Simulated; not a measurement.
# WSe2: S on a Se site

What does S on a Se site do to the electrons of WSe2 (P-6m2 host)? The defect is relaxed in a supercell and its densities are compared with the perfect crystal's.

Method: DFT PBE, scalar-relativistic, plane waves, PAW.

### Step 1. The starting structure

Symmetry: P-6m2, No. 187, hexagonal system. The conventional cell has a = 3.318 Å, b = 3.318 Å, c = 16.658 Å, α = 90.00°, β = 90.00°, γ = 120.00°. Around W (site symmetry -6m2) lie 6 Se at 2.54 Å. Se (site symmetry 3m) is surrounded by 3 W at 2.54 Å.

Structure file:

```
W Se
1.0
    -6.63588   11.49367    0.00000
     6.63588   11.49367    0.00000
     1.65897    2.87342  -16.65814
W Se
16 32
Direct
  0.50000 0.00000 0.00000
  0.50000 0.25000 0.00000
  0.75000 0.00000 0.00000
  0.00000 0.00000 0.00000
  0.00000 0.25000 0.00000
  0.00000 0.50000 0.00000
  0.00000 0.75000 0.00000
  0.25000 0.00000 0.00000
  0.25000 0.25000 0.00000
  0.25000 0.50000 0.00000
  0.50000 0.50000 0.00000
  0.50000 0.75000 0.00000
  0.75000 0.25000 0.00000
  0.75000 0.50000 0.00000
  0.75000 0.75000 0.00000
  0.25000 0.75000 0.00000
  0.83333 0.10828 0.90021
  0.33333 0.10828 0.90021
  0.33333 0.35828 0.90021
  0.33333 0.60828 0.90021
  0.58333 0.10828 0.90021
  0.58333 0.35828 0.90021
  0.83333 0.35828 0.90021
  0.83333 0.60828 0.90021
  0.83333 0.85828 0.90021
  0.08333 0.10828 0.90021
  0.08333 0.35828 0.90021
  0.08333 0.60828 0.90021
  0.08333 0.85828 0.90021
  0.33333 0.85828 0.90021
  0.58333 0.60828 0.90021
  0.58333 0.85828 0.90021
  0.83333 0.05839 0.09979
  0.33333 0.05839 0.09979
  0.33333 0.30839 0.09979
  0.33333 0.55839 0.09979
  0.58333 0.05839 0.09979
  0.58333 0.30839 0.09979
  0.83333 0.30839 0.09979
  0.83333 0.55839 0.09979
  0.83333 0.80839 0.09979
  0.08333 0.05839 0.09979
  0.08333 0.30839 0.09979
  0.08333 0.55839 0.09979
  0.08333 0.80839 0.09979
  0.33333 0.80839 0.09979
  0.58333 0.55839 0.09979
  0.58333 0.80839 0.09979
```

The runs take a perfect supercell of 48 atoms; the defect goes to fractional position (0.833, 0.108, 0.900).

### Step 2. The perfect supercell

Contents of input.yaml:

```yaml
crystal:
  lattice:
    - [-6.635875, 11.493672, 1.0e-06]
    - [6.635876, 11.493672, 2.0e-06]
    - [1.658969, 2.873418, -16.658142]
  atoms:
    - { symbol: W, position: [0.5, 0.0, 0.0] }
    - { symbol: W, position: [0.5, 0.25, 0.0] }
    - { symbol: W, position: [0.75, 0.0, 0.0] }
    - { symbol: W, position: [0.0, 0.0, 0.0] }
    - { symbol: W, position: [0.0, 0.25, 0.0] }
    - { symbol: W, position: [0.0, 0.5, 0.0] }
    - { symbol: W, position: [0.0, 0.75, 0.0] }
    - { symbol: W, position: [0.25, 0.0, 0.0] }
    - { symbol: W, position: [0.25, 0.25, 0.0] }
    - { symbol: W, position: [0.25, 0.5, 0.0] }
    - { symbol: W, position: [0.5, 0.5, 0.0] }
    - { symbol: W, position: [0.5, 0.75, 0.0] }
    - { symbol: W, position: [0.75, 0.25, 0.0] }
    - { symbol: W, position: [0.75, 0.5, 0.0] }
    - { symbol: W, position: [0.75, 0.75, 0.0] }
    - { symbol: W, position: [0.25, 0.75, 0.0] }
    - { symbol: Se, position: [0.833333, 0.10828, 0.900214] }
    - { symbol: Se, position: [0.333333, 0.10828, 0.900214] }
    - { symbol: Se, position: [0.333333, 0.35828, 0.900214] }
    - { symbol: Se, position: [0.333333, 0.60828, 0.900214] }
    - { symbol: Se, position: [0.583333, 0.10828, 0.900214] }
    - { symbol: Se, position: [0.583333, 0.35828, 0.900214] }
    - { symbol: Se, position: [0.833333, 0.35828, 0.900214] }
    - { symbol: Se, position: [0.833333, 0.60828, 0.900214] }
    - { symbol: Se, position: [0.833333, 0.85828, 0.900214] }
    - { symbol: Se, position: [0.083333, 0.10828, 0.900214] }
    - { symbol: Se, position: [0.083333, 0.35828, 0.900214] }
    - { symbol: Se, position: [0.083333, 0.60828, 0.900214] }
    - { symbol: Se, position: [0.083333, 0.85828, 0.900214] }
    - { symbol: Se, position: [0.333333, 0.85828, 0.900214] }
    - { symbol: Se, position: [0.583333, 0.60828, 0.900214] }
    - { symbol: Se, position: [0.583333, 0.85828, 0.900214] }
    - { symbol: Se, position: [0.833333, 0.058387, 0.099786] }
    - { symbol: Se, position: [0.333333, 0.058387, 0.099786] }
    - { symbol: Se, position: [0.333333, 0.308387, 0.099786] }
    - { symbol: Se, position: [0.333333, 0.558387, 0.099786] }
    - { symbol: Se, position: [0.583333, 0.058387, 0.099786] }
    - { symbol: Se, position: [0.583333, 0.308387, 0.099786] }
    - { symbol: Se, position: [0.833333, 0.308387, 0.099786] }
    - { symbol: Se, position: [0.833333, 0.558387, 0.099786] }
    - { symbol: Se, position: [0.833333, 0.808387, 0.099786] }
    - { symbol: Se, position: [0.083333, 0.058387, 0.099786] }
    - { symbol: Se, position: [0.083333, 0.308387, 0.099786] }
    - { symbol: Se, position: [0.083333, 0.558387, 0.099786] }
    - { symbol: Se, position: [0.083333, 0.808387, 0.099786] }
    - { symbol: Se, position: [0.333333, 0.808387, 0.099786] }
    - { symbol: Se, position: [0.583333, 0.558387, 0.099786] }
    - { symbol: Se, position: [0.583333, 0.808387, 0.099786] }
basis:
  ecutwfc: 420
  fft_grid_basis: typed
kpoints:
  mp_grid: { grid: [1, 1, 1] }
hamiltonian:
  xc: pbe
  pseudopotentials: { kind: paw }
scf:
  occupations: { method: gaussian, width: 0.05 }
output:
  forces: true
  stress: false
  eigenvalues: true
  bader: false
  write_density: true
  volumetric_format: npy
```

Launch:

```
$ dft run input.yaml --threads 8 --pin off --max-ram 16384MiB --backend cpu --events-out ev --progress --plain --runs-dir out
```

What it wrote (excerpt; [...] marks lines left out):

```text
Warning: RAYON_NUM_THREADS=8 ignored (pool sized by the plan → 8); use --threads N
[...]
Pseudopotentials: kind: paw
Pseudopotential: W, paw, valence charge 14, recommended cutoff 420 eV (normal), W.paw
Pseudopotential: Se, paw, valence charge 16, recommended cutoff 420 eV (normal), Se.paw
Functional definition: PBE
[...]
Crystal: 48 atoms, lattice volume = 2541.052 Å³
Basis set: ecut = 420 eV, 49711 PW (Γ), exchange–correlation on 180×180×240 points (8 copies of the dense FFT grid, shifted against one another)
Bands: 442, of which v1, the nominal top of the filled ones, is band 368 counted from 1 (367 counted from 0)
Symmetry: 32 space group operations
[...]
SCF iter   8: F=-341195.282671 eV  HF=-341195.282671 eV  |F-HF|=2.42e-8  |Δ(HF+E_count)|=   1.96e-7  Δρ=6.20e-7  dr2=9.41e-9  ethr=1.36e-11  ⟨swp⟩=12.0  Hψ=2197  notcnv=0
[...]
SCF converged after 8 iterations
Free energy (F): -341195.282671 eV
[...]
E sigma→0 (E₀):  -341195.282671 eV
Fermi energy:    2.563874 eV
[...]
--- Forces (eV/Å), atoms counted from 1 ---
  atom   1  W      0.00006075    -0.00003507    -0.00000000
  atom   2  W      0.00006075    -0.00003507    -0.00000000
  atom   3  W      0.00006075    -0.00003507    -0.00000000
  atom   4  W      0.00006075    -0.00003507    -0.00000000
  atom   5  W      0.00006075    -0.00003507    -0.00000000
  atom   6  W      0.00006075    -0.00003507    -0.00000000
  atom   7  W      0.00006075    -0.00003507    -0.00000000
  atom   8  W      0.00006075    -0.00003507    -0.00000000
[...]
--- Band table (eV) ---
[...]
```

Run time: 12 s. Hardware: 8 threads of Arm Neoverse V2, shared host; peak memory 3.3 GiB.

(Continued in part 2 of 3.)
